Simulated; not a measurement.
# YMnSi: one candidate structure, part 2 of 2

Aim: relax YMnSi from this start, structure listed in a database for this formula (P4/nmm, No. 129), and see where it ends.

DFT PBE, scalar-relativistic, plane waves, PAW. Earlier steps stand in the parts before.

### Step 3. Full relaxation

input.yaml reads:

```yaml
crystal:
  lattice:
    - [3.89978337, 0.0, 0.0]
    - [0.0, 3.89978337, 0.0]
    - [0.0, 0.0, 7.29856284]
  atoms:
    - { symbol: "Y", position: [0.5, 0.0, 0.66491961] }
    - { symbol: "Y", position: [0.0, 0.5, 0.33508039] }
    - { symbol: Mn, position: [0.0, 0.0, 0.0], spin: 2.28 }
    - { symbol: Mn, position: [0.5, 0.5, 0.0], spin: 2.28 }
    - { symbol: Si, position: [0.0, 0.5, 0.79690784] }
    - { symbol: Si, position: [0.5, 0.0, 0.20309216] }
basis:
  ecutwfc: 420
kpoints:
  mp_grid: { grid: [10, 10, 6] }
hamiltonian:
  xc: pbe
scf:
  occupations: { method: gaussian, width: 0.1 }
output:
  forces: true
  stress: true
  eigenvalues: true
  populations: true
  write_density: true
  write_potential: true
  elf: true
  volumetric_format: npy
magnetization:
  spin_polarized: true
relax:
  adjacent_minimum: "off"
  f_tol: 0.01
  max_steps: 80
  cell: { stress_tol: 0.05 }
```

Started as:

```console
$ dft run input.yaml --threads 1 --pin off --max-ram 2560MiB --backend cpu --events-out ev --progress --plain --runs-dir out
```

The log of the run:

```text
Warning: RAYON_NUM_THREADS=1 ignored (pool sized by the plan → 1); use --threads N
Engine: dft, aarch64-unknown-linux-gnu
Pseudopotentials: kind: paw
Pseudopotential: Y, paw, valence charge 11, recommended cutoff 420 eV (normal), Y.paw
Pseudopotential: Mn, paw, valence charge 15, recommended cutoff 420 eV (normal), Mn.paw
Pseudopotential: Si, paw, valence charge 4, recommended cutoff 420 eV (normal), Si.paw
Functional definition: PBE
  parameter kappa = 0.804
  parameter beta = 0.06672455060314922
  exchange = pbe_x(kappa = kappa, mu = beta*pi^2/3)
  correlation = pbe_c(beta = beta)
Crystal: 6 atoms, lattice volume = 110.999 Å³
Basis set: ecut = 420 eV, 2169 PW (Γ), exchange–correlation on 54×54×100 points (8 copies of the dense FFT grid, shifted against one another)
Bands: 39, of which v1, the nominal top of the filled ones, is band 30 counted from 1 (29 counted from 0)
Symmetry: 16 space group operations
Space group: P4/nmm (ITA 129), of the structure as read, at distance tolerance 4.8e-5 Å
Magnetic group: BNS 129.411 (UNI 1071), of the structure as read, at distance tolerance 4.8e-5 Å
k-points: 84 of 600
Non-local potential: Y, projectors of the file, l = 0: 3, l = 1: 2, l = 2: 2, l = 3: 1
Non-local potential: Mn, projectors of the file, l = 0: 3, l = 1: 2, l = 2: 3, l = 3: 1
Non-local potential: Si, projectors of the file, l = 0: 2, l = 1: 2, l = 2: 2
PAW form: soft (Blöchl's): semilocal exchange-correlation on the pseudo side does not see the compensation charge
PAW one-centre angular grid: Y, 590 points (default); XC on 64 Gauss nodes
PAW one-centre angular grid: Mn, 590 points (default); XC on 64 Gauss nodes
PAW one-centre angular grid: Si, 110 points (default); XC on 64 Gauss nodes
Initial density: superposition of atomic densities (chi_scale 0.1, normalization cell)
Starting moments: Σ|m| = 4.56 μB on 2 of 6 sites
Initial wavefunctions: pseudopotential atomic-orbital guess
Functional: x = pbe(κ = 0.804, μ = 0.2195149727645171), c = pbe(β = 0.06672455060314922)
SCF iter   1: F=—  HF=-16770.609965 eV  |F-HF|=—  |Δ(HF+E_count)|=         —  Δρ=2.94e-2 (↑2.94e-2 ↓2.48e-2)  dr2=6.04e0  dr2_m=1.59e-1  M=3.991 μB ∫|m|=4.528 μB  β_m=0.30  ethr=3.10e-3  ⟨swp⟩=6.0  Hψ=25472  notcnv=0
Mixer restart at iter 1: flushing history
preconditioner: auto → Kerker (q_TF=auto, 2.462 Å⁻¹)  [metal: Δε(μ)=0.010 eV  Ē_g=10.865 eV  σ=0.100 eV  W_gap=0.06  n_scr=36 (ndim 8)  ℏωp=22.3 eV  f_vac=0.000  D(μ)=1.74/eV (n_scr^D=6)]
spin=Collinear: Kerker preconditioning applied to the charge; magnetization (m = ρ↑ − ρ↓) channel mixes plain (no charge-response kernel on spin).
SCF iter   2: F=—  HF=-16769.552338 eV  |F-HF|=—  |Δ(HF+E_count)|=    1.06e0  Δρ=1.70e-2 (↑1.62e-2 ↓1.70e-2)  dr2=5.51e0  dr2_m=8.43e-2  M=3.977 μB ∫|m|=4.569 μB  β_m=0.43  ethr=3.10e-3  ⟨swp⟩=2.0  Hψ=10282  notcnv=0  defer=422
SCF iter   3: F=—  HF=-16770.019394 eV  |F-HF|=—  |Δ(HF+E_count)|=   4.67e-1  Δρ=1.41e-2 (↑1.26e-2 ↓1.41e-2)  dr2=4.60e0  dr2_m=3.29e-2  M=3.961 μB ∫|m|=4.552 μB  β_m=0.48  ethr=3.10e-3  ⟨swp⟩=2.3  Hψ=7736  notcnv=0  defer=427
SCF iter   4: F=—  HF=-16770.243037 eV  |F-HF|=—  |Δ(HF+E_count)|=   2.24e-1  Δρ=4.87e-3 (↑4.72e-3 ↓4.87e-3)  dr2=7.92e-1  dr2_m=1.29e-3  M=3.922 μB ∫|m|=4.537 μB  β_m=0.67  ethr=3.10e-3  ⟨swp⟩=3.1  Hψ=10617  notcnv=0  defer=413
SCF iter   5: F=—  HF=-16770.032567 eV  |F-HF|=—  |Δ(HF+E_count)|=   2.10e-1  Δρ=7.96e-3 (↑5.56e-3 ↓7.96e-3)  dr2=3.19e-1  dr2_m=2.73e-3  M=3.878 μB ∫|m|=4.638 μB  β_m=0.84  ethr=1.32e-3  ⟨swp⟩=3.1  Hψ=10668  notcnv=0  defer=400
SCF iter   6: F=—  HF=-16770.134963 eV  |F-HF|=—  |Δ(HF+E_count)|=   1.02e-1  Δρ=2.21e-3 (↑7.39e-4 ↓2.21e-3)  dr2=4.42e-3  dr2_m=1.84e-3  M=3.890 μB ∫|m|=4.740 μB  β_m=0.92  ethr=5.32e-4  ⟨swp⟩=2.5  Hψ=9527  notcnv=0  defer=398
SCF iter   7: F=—  HF=-16770.144047 eV  |F-HF|=—  |Δ(HF+E_count)|=         —  Δρ=2.24e-3 (↑2.24e-3 ↓1.79e-3)  dr2=1.16e-3  dr2_m=3.98e-3  M=3.900 μB ∫|m|=4.921 μB  β_m=0.92  ethr=7.36e-6  ⟨swp⟩=2.3  Hψ=11887  notcnv=0  defer=392
Mixer restart at iter 7: flushing history
SCF iter   8: F=—  HF=-16770.145322 eV  |F-HF|=—  |Δ(HF+E_count)|=   1.27e-3  Δρ=1.70e-3 (↑4.98e-4 ↓1.70e-3)  dr2=7.74e-3  dr2_m=5.46e-4  M=3.868 μB ∫|m|=4.991 μB  β_m=0.96  ethr=1.94e-6  ⟨swp⟩=2.0  Hψ=12311  notcnv=0  defer=392
SCF iter   9: F=—  HF=-16770.146960 eV  |F-HF|=—  |Δ(HF+E_count)|=   1.64e-3  Δρ=2.21e-3 (↑2.21e-3 ↓6.53e-4)  dr2=5.26e-3  dr2_m=9.24e-4  M=3.856 μB ∫|m|=5.048 μB  β_m=0.81  ethr=1.94e-6  ⟨swp⟩=2.5  Hψ=12942  notcnv=0  defer=388
SCF iter  10: F=—  HF=-16770.146971 eV  |F-HF|=—  |Δ(HF+E_count)|=   1.06e-5  Δρ=3.02e-4 (↑2.79e-4 ↓3.02e-4)  dr2=2.21e-4  dr2_m=4.20e-5  M=3.819 μB ∫|m|=5.102 μB  β_m=0.91  ethr=1.94e-6  ⟨swp⟩=2.0  Hψ=12575  notcnv=0  defer=386
SCF iter  11: F=—  HF=-16770.147392 eV  |F-HF|=—  |Δ(HF+E_count)|=   4.21e-4  Δρ=2.13e-4 (↑2.13e-4 ↓1.64e-4)  dr2=7.55e-5  dr2_m=2.19e-5  M=3.801 μB ∫|m|=5.120 μB  β_m=0.95  ethr=3.68e-7  ⟨swp⟩=2.0  Hψ=8979  notcnv=0  defer=386
SCF iter  12: F=—  HF=-16770.147563 eV  |F-HF|=—  |Δ(HF+E_count)|=   1.71e-4  Δρ=1.84e-4 (↑8.73e-5 ↓1.84e-4)  dr2=1.24e-4  dr2_m=4.83e-6  M=3.781 μB ∫|m|=5.148 μB  β_m=0.95  ethr=1.26e-7  ⟨swp⟩=2.8  Hψ=12750  notcnv=0  defer=386
SCF iter  13: F=—  HF=-16770.147584 eV  |F-HF|=—  |Δ(HF+E_count)|=   2.16e-5  Δρ=4.58e-5 (↑4.58e-5 ↓1.69e-5)  dr2=3.52e-6  dr2_m=7.31e-7  M=3.769 μB ∫|m|=5.170 μB  β_m=0.98  ethr=1.26e-7  ⟨swp⟩=2.3  Hψ=10068  notcnv=0  defer=386
SCF iter  14: F=—  HF=-16770.147591 eV  |F-HF|=—  |Δ(HF+E_count)|=   6.41e-6  Δρ=1.06e-5 (↑7.04e-6 ↓1.06e-5)  dr2=3.40e-7  dr2_m=7.59e-9  M=3.774 μB ∫|m|=5.162 μB  β_m=0.98  ethr=5.87e-9  ⟨swp⟩=2.4  Hψ=10206  notcnv=0  defer=386
SCF iter  15: F=—  HF=-16770.147591 eV  |F-HF|=—  |Δ(HF+E_count)|=   6.78e-8  Δρ=7.79e-7 (↑7.75e-7 ↓7.79e-7)  dr2=2.68e-9  dr2_m=1.68e-10  M=3.774 μB ∫|m|=5.163 μB  β_m=0.99  ethr=5.66e-10  ⟨swp⟩=2.0  Hψ=8287  notcnv=0  defer=386
SCF iter  16: F=-16770.147591 eV  HF=-16770.147591 eV  |F-HF|=6.54e-9  |Δ(HF+E_count)|=   1.10e-9  Δρ=1.14e-6 (↑9.12e-7 ↓1.14e-6)  dr2=7.13e-9  dr2_m=3.78e-11  M=3.774 μB ∫|m|=5.162 μB  ethr=4.46e-12  ⟨swp⟩=12.1  Hψ=41284  notcnv=0
SCF 1 converged in 16 iterations: F = -16770.147591 eV  dr2 = 7.13e-9
relax step   1: F+E_penalty+E_count = -16770.14759096 eV  Δ(F+E_penalty+E_count) = +0.000e0 eV  max|allowed force component| = 2.208e-1 eV/Å  Δτ_max = 0.0000 Å  P = -1.037 GPa  Ω = 110.999 Å³  (16 SCF iters, dr2 threshold 1.00e-7 eV, accepted)
[... 21 lines left out ...]
relax step   2: F+E_penalty+E_count = -16770.16526552 eV  Δ(F+E_penalty+E_count) = -1.767e-2 eV  max|allowed force component| = 1.659e-1 eV/Å  Δτ_max = 0.0683 Å  P = -0.165 GPa  Ω = 110.906 Å³  energy of the carried Pulay correction = +1.330e-5 eV  (11 SCF iters, dr2 threshold 6.00e-7 eV, accepted)
[... 14 lines left out ...]
relax step   3: F+E_penalty+E_count = -16770.17073138 eV  Δ(F+E_penalty+E_count) = -5.466e-3 eV  max|allowed force component| = 2.592e-2 eV/Å  Δτ_max = 0.0349 Å  P = +0.165 GPa  Ω = 110.033 Å³  energy of the carried Pulay correction = +1.382e-4 eV  (8 SCF iters, dr2 threshold 6.00e-7 eV, accepted)
[... 13 lines left out ...]
relax step   4: F+E_penalty+E_count = -16770.17114339 eV  Δ(F+E_penalty+E_count) = -4.120e-4 eV  max|allowed force component| = 1.759e-2 eV/Å  Δτ_max = 0.0045 Å  P = -0.033 GPa  Ω = 110.360 Å³  energy of the carried Pulay correction = +9.130e-5 eV  (8 SCF iters, dr2 threshold 1.59e-7 eV, accepted)
[... 13 lines left out ...]
relax step   5: F+E_penalty+E_count = -16770.17119507 eV  Δ(F+E_penalty+E_count) = -5.169e-5 eV  max|allowed force component| = 5.875e-3 eV/Å  Δτ_max = 0.0023 Å  P = -0.030 GPa  Ω = 110.395 Å³  energy of the carried Pulay correction = +8.632e-5 eV  (8 SCF iters, dr2 threshold 1.93e-8 eV, accepted)
[... 15 lines left out ...]
relax step   6: F+E_penalty+E_count = -16770.17113805 eV  Δ(F+E_penalty+E_count) = +5.702e-5 eV  max|allowed force component| = 5.891e-3 eV/Å  Δτ_max = 0.0000 Å  P = -0.030 GPa  Ω = 110.395 Å³  stress off target by 3.54e-2 GPa  SCF on the basis re-selected at this cell (its energy is not comparable with the rows above)  (9 SCF iters)
basis re-selected at this cell: Δ(F+E_penalty+E_count) = +5.702e-5 eV, ΔP = +0.000 GPa vs the last step (what re-selecting the basis moved, of the pressure what is left beyond the Pulay correction that the steps carried, after the strain that the cell walked since its last selection, with what the two solves' SCF thresholds leave and, on support functions, any second-order correction that the steps lacked; it is no measure of the basis error at this ecutwfc). This SCF's stress stands 3.54e-2 GPa from its target on what of the cell is left free (relax.cell.stress_tol is 5.00e-2 GPa) and its largest allowed force component is 5.89e-3 eV/Å (relax.f_tol is 1.00e-2 eV/Å): within both
SCF converged after 9 iterations
Magnetization: 3.7969 μB (31.8984 up, 28.1016 down)
Absolute magnetization: 4.8503 μB (∫|ρ↑−ρ↓|, with the PAW one-centre terms)
Spin contamination: 0.4446 ħ² per cell (⟨S²⟩ above its minimum at these occupations)
Per-site moments (μB) at R_I (Å): [(-0.051337468754756616, 1.2055720405912527), (-0.05133746875475645, 1.2055720405912527), (1.9970897352394865, 1.0033511082274824), (1.997089735239486, 1.0033511082274824), (-0.05960357538208055, 1.0033511082274826), (-0.05960357538208087, 1.0033511082274824)]
Free energy (F): -16770.171138 eV
Harris-Foulkes:  -16770.171138 eV  (|F-HF|=1.09e-11)
Internal energy: -16770.148053 eV  (E = F + TS)
E sigma→0 (E₀):  -16770.159595 eV
Entropy (-TS):   -0.023085 eV (-3.848 meV/atom)
Fermi energy:    11.999270 eV
--- Per-component energies (eV) ---
  E_band       = -680.090102
  E_kinetic    = 1308.837913
  E_local      = -7168.395103  (includes V_loc(G=0)·N_el)
  E_nonlocal   = 632.033299
  E_hartree    = 3022.067501
  E_xc         = -689.446810
  E_vxc        = -789.455698  (∫ρ·V_xc dr)
  E_paw        = -9275.325566  (= ΣΔE_a)
  E_vpaw       = -707.245795  (= ΣTr[D̂ρ^β])
  E_aug_tail   = 0.000001  (compensation charges beyond the density's cutoff)
  E_ewald      = -4599.919287
  E_smearing   = -0.023085  (= −TS)
  E_closure    = 0.000000  (closes the sum)
  Σ components = -16770.171138   (vs F -16770.171138, Δ=0.00e0)
--- Forces (eV/Å), atoms counted from 1 ---
  atom   1  Y      0.00000000    -0.00000000    -0.00065683
  atom   2  Y     -0.00000000     0.00000000     0.00065683
  atom   3  Mn     0.00000000    -0.00000000     0.00000000
  atom   4  Mn    -0.00000000     0.00000000    -0.00000000
  atom   5  Si     0.00000000     0.00000000     0.00589107
  atom   6  Si    -0.00000000    -0.00000000    -0.00589107
  max |Σ_I F_I| component: 2.78e-17 eV/Å
--- Stress (GPa, compression-positive) ---
       -0.035422       0.000000      -0.000000
        0.000000      -0.035422       0.000000
       -0.000000       0.000000      -0.019138
  P = ⅓ Tr σ = -0.0300 GPa (-0.300 kbar)
--- Band table (eV; the first three rows and the last of 168) ---
  k-point 0 ↑: bands = ["-67.9304", "-67.9052", "-36.7235", "-36.7235", "-36.6865", "-36.6586", "-36.6065", "-36.6065", "-30.1037", "-30.0723", "-10.2156", "-10.1457", "-10.1457", "-10.0516", "-10.0516", "-10.0392", "2.4858", "4.1677", "7.2998", "8.1666", "8.8089", "8.8089", "9.5007", "9.8859", "10.4751", "10.4751", "10.6359", "11.3810", "11.6140", "11.7015", "11.7015", "12.3981", "12.6798", "12.6807", "14.0695", "14.7527", "14.7527", "14.8333", "14.8333"]
[... 3 lines left out ...]
--- Relaxed structure (5 steps of the walk, 5 accepted, 1 SCFs on fresh bases) ---
  F+E_penalty+E_count = -16770.17113805 eV   max|allowed force component| = 5.891e-3 eV/Å   (the final SCF, on the basis selected at the relaxed cell)
  cell:  # Å, volume = 110.3946 Å³
    - [3.9183588388622588, -9.7676078095518e-35, -5.274508217157972e-34]
    - [-9.7676078095518e-35, 3.9183588388622588, 7.2280297790683325e-34]
    - [-8.408972142846164e-34, 1.3527476925448178e-33, 7.190176990880732]
  atoms:
    - { symbol: Y, position: [0.49999999999999994, 4.629896462333652e-36, 0.6701764708997338] }
    - { symbol: Y, position: [-2.0345822787254797e-34, 0.49999999999999994, 0.32982352910026613] }
    - { symbol: Mn, position: [3.891685193061506e-34, -7.716494103889303e-36, -8.913005447128577e-20] }
    - { symbol: Mn, position: [0.49999999999999994, 0.49999999999999994, -8.913005447128577e-20] }
    - { symbol: Si, position: [-2.1426131961799305e-34, 0.49999999999999994, 0.799513339230412] }
    - { symbol: Si, position: [0.49999999999999994, 4.629896462333588e-36, 0.20048666076958788] }
--- Löwdin populations: 6 sites ---
  site symbol       q [e]    m [muB]
     0      Y     10.7278    -0.1276
     1      Y     10.7278    -0.1276
     2     Mn     14.4855     2.1732
     3     Mn     14.4855     2.1732
     4     Si      4.5178    -0.1362
     5     Si      4.5178    -0.1362
  spilling = 0.008963 (of n_electrons = 60.000000)
```

Wall time 6.8 min (1 thread of Arm Neoverse V1, shared host); peak memory 0.77 GiB.

Relaxation path:

```csv
step,E - E(step 1) (eV/cell),largest force component (eV/Å),pressure (GPa),volume (Å³)
1,0.0000,0.2208,-1.04,111.00
2,-0.0177,0.1659,-0.16,110.91
3,-0.0231,0.0259,0.16,110.03
4,-0.0236,0.0176,-0.03,110.36
5,-0.0236,0.0059,-0.03,110.39
6,-0.0235,0.0059,-0.03,110.39
```

Step 1 is the start. Step 6 repeats the geometry before it on a plane-wave basis chosen anew for that cell, so its energy need not be comparable with the rows above.

|  | before | after | change |
| --- | --- | --- | --- |
| a (Å) | 3.900 | 3.918 | +0.5 % |
| b (Å) | 3.900 | 3.918 | +0.5 % |
| c (Å) | 7.299 | 7.190 | -1.5 % |
| volume (Å³/atom) | 18.50 | 18.40 | -0.5 % |
| shortest distance (Å) | 2.449 | 2.432 | -0.7 % |
| space group (0.01 Å) | P4/nmm | P4/nmm | same |

Forces and stress were held to the start's 16 operations: a distortion of lower symmetry was not tested.

Site by site:

| atom | moment in the atom's sphere (μB) | Löwdin electrons |
| --- | --- | --- |
| Y1 | -0.05 | 10.73 |
| Y2 | -0.05 | 10.73 |
| Mn3 | 2.00 | 14.49 |
| Mn4 | 2.00 | 14.49 |
| Si5 | -0.06 | 4.52 |
| Si6 | -0.06 | 4.52 |

The Löwdin counts miss 0.54 of the 60 electrons, which the atomic orbitals do not span, so they are no charges.

Density in a lattice plane of the grid's cell (edges 3.92 and 7.19 Å, at 0.000 of the third edge), which holds Y and Mn and Si.

Ten even steps from '0' (0.06 e/Å³) to '9' (28.38 e/Å³):
```
43000000000003
00000000000000
00000000000000
00000000000000
00000000000000
00000011100000
00000011100000
00000001000000
00000000000000
00000000000000
00000000000000
00000000000000
00000000000000
00000000000000
00000000000000
00000000000000
00000000000000
00000000000000
43000000000003
96100000000016
```
Columns run along the first of these edges and rows up along the second, over one cell in 14 and 20 even steps from the bottom left corner. Atoms in the plane (fractional): Y at (0.50, 0.67), Mn at (0.00, 1.00), Si at (0.50, 0.20).

ELF in the same plane.

Ten even steps from '0' (0.09) to '9' (0.91):
```
87411233321147
32101211121012
11111000001111
33200245420023
32003899983002
21017975797101
11027974797201
21015898985101
32001467641002
43200000000023
33333322233333
22356788876532
12467899987642
23468877788643
34677532357764
34677425247764
11367521257631
32125654565212
87312555552137
98511244421158
```
Columns run along the first of these edges and rows up along the second, over one cell in 14 and 20 even steps from the bottom left corner. Atoms in the plane (fractional): Y at (0.50, 0.67), Mn at (0.00, 1.00), Si at (0.50, 0.20).

Both are smooth fields of the valence electrons: close to the nuclei they are not physical.

Spin density (up less down) in a lattice plane of the grid's cell (edges 3.92 and 7.19 Å, at 0.000 of the third edge), which holds Y and Mn and Si.

Values in e/Å³, 12 rows by 6 columns:
```
 0.50  0.18  0.01 -0.02  0.01  0.18
 0.04  0.03  0.00 -0.01  0.00  0.03
 0.01  0.01  0.00  0.00  0.00  0.01
 0.00  0.00  0.00  0.00  0.00  0.00
-0.01 -0.01 -0.01 -0.01 -0.01 -0.01
-0.01 -0.01 -0.01  0.00 -0.01 -0.01
-0.01 -0.01  0.00  0.00  0.00 -0.01
 0.00  0.00  0.00  0.01  0.00  0.00
 0.01  0.00 -0.01  0.00 -0.01  0.00
 0.04  0.01 -0.01 -0.01 -0.01  0.01
 0.50  0.16  0.00 -0.03  0.00  0.16
 4.28  0.68  0.02 -0.02  0.02  0.68
```
Columns run along the first of these edges and rows up along the second, over one cell in 6 and 12 even steps from the bottom left corner. Atoms in the plane (fractional): Y at (0.50, 0.67), Mn at (0.00, 1.00), Si at (0.50, 0.20).

Outside the cores ELF peaks at 0.86 beside Si, off the lines to its neighbours, 1.2 Å from Si.

### Step 4. The same system, input altered

input.yaml reads:

```yaml
crystal:
  lattice:
    - [3.9183588389, 0.0, 0.0]
    - [0.0, 3.9183588389, 0.0]
    - [0.0, 0.0, 7.1901769909]
  atoms:
    - { symbol: "Y", position: [0.5, 0.0, 0.6701764709] }
    - { symbol: "Y", position: [0.0, 0.5, 0.3298235291] }
    - { symbol: Mn, position: [0.0, 0.0, 0.0], spin: 2.28 }
    - { symbol: Mn, position: [0.5, 0.5, 0.0], spin: 2.28 }
    - { symbol: Si, position: [0.0, 0.5, 0.7995133392] }
    - { symbol: Si, position: [0.5, 0.0, 0.2004866608] }
basis:
  ecutwfc: 420
kpoints:
  mp_grid: { grid: [10, 10, 6] }
hamiltonian:
  xc: pbe
  pseudopotentials: { kind: nc }
scf:
  occupations: { method: gaussian, width: 0.1 }
  max_iter: 80
output:
  forces: true
  eigenvalues: true
  stress: true
magnetization:
  spin_polarized: true
  spin_orbit: true
```

Started as:

```console
$ dft run input.yaml --threads 1 --pin off --max-ram 2560MiB --backend cpu --events-out ev --progress --plain --runs-dir out
```

The log of the run:

```text
Error: 2 input errors — fix all and re-run
  1. inconsistent input (magnetization.spin_orbit, magnetization.noncollinear): true requires noncollinear: true — spin–orbit coupling acts on 2-spinor wavefunctions; set both flags
  2. inconsistent input (magnetization.spin_orbit, hamiltonian.pseudopotentials.kind): true requires a fully-relativistic hamiltonian.pseudopotentials.kind (nc_fr or paw_fr), or kind: all_electron without datasets and paw, which then solves Dirac's equation on LAPW. paw_fr resolves this project's PAW files (source: dft) by j as it reads them
```

Wall time 0.03 s (1 thread of Arm Neoverse V1, shared host); peak memory 0.031 GiB.

### Step 5. What went wrong

The run ended at the input check. The line that matters: «2 input errors — fix all and re-run 1. inconsistent input (magnetization.spin_orbit, magnetization.noncollinear): true requires noncollinear: true — spin–orbit coupling acts on 2-spinor wavefunctions; set both flags»

The suspect setting: magnetization.spin_orbit is true. The potentials chosen hold no spin-orbit term, or the run isn't non-collinear.

The cure: delete magnetization.spin_orbit (the default then holds).

### Step 6. Results

What follows sums up all 2 parts. Changes of volume or cell count from the first structure of part 1.

Formation energies count from the elements, computed with the same settings in runs not shown here.

```
                          quantity                                                                      value
                              cell  a = 3.918 Å, b = 3.918 Å, c = 7.190 Å, α = 90.00°, β = 90.00°, γ = 90.00°
                       space group                                                           P4/nmm (No. 129)
                            volume                                                              18.40 Å³/atom
                   gap on the mesh                                                               none (metal)
formation energy from the elements                                                             -0.580 eV/atom
                    largest moment                                                                    2.00 μB
```

The space group stayed P4/nmm, and from the first guess the volume went from 18.50 to 18.40 Å³/atom. With -0.58 eV/atom it lies under the elements, which doesn't yet make it stable against other compounds of them.
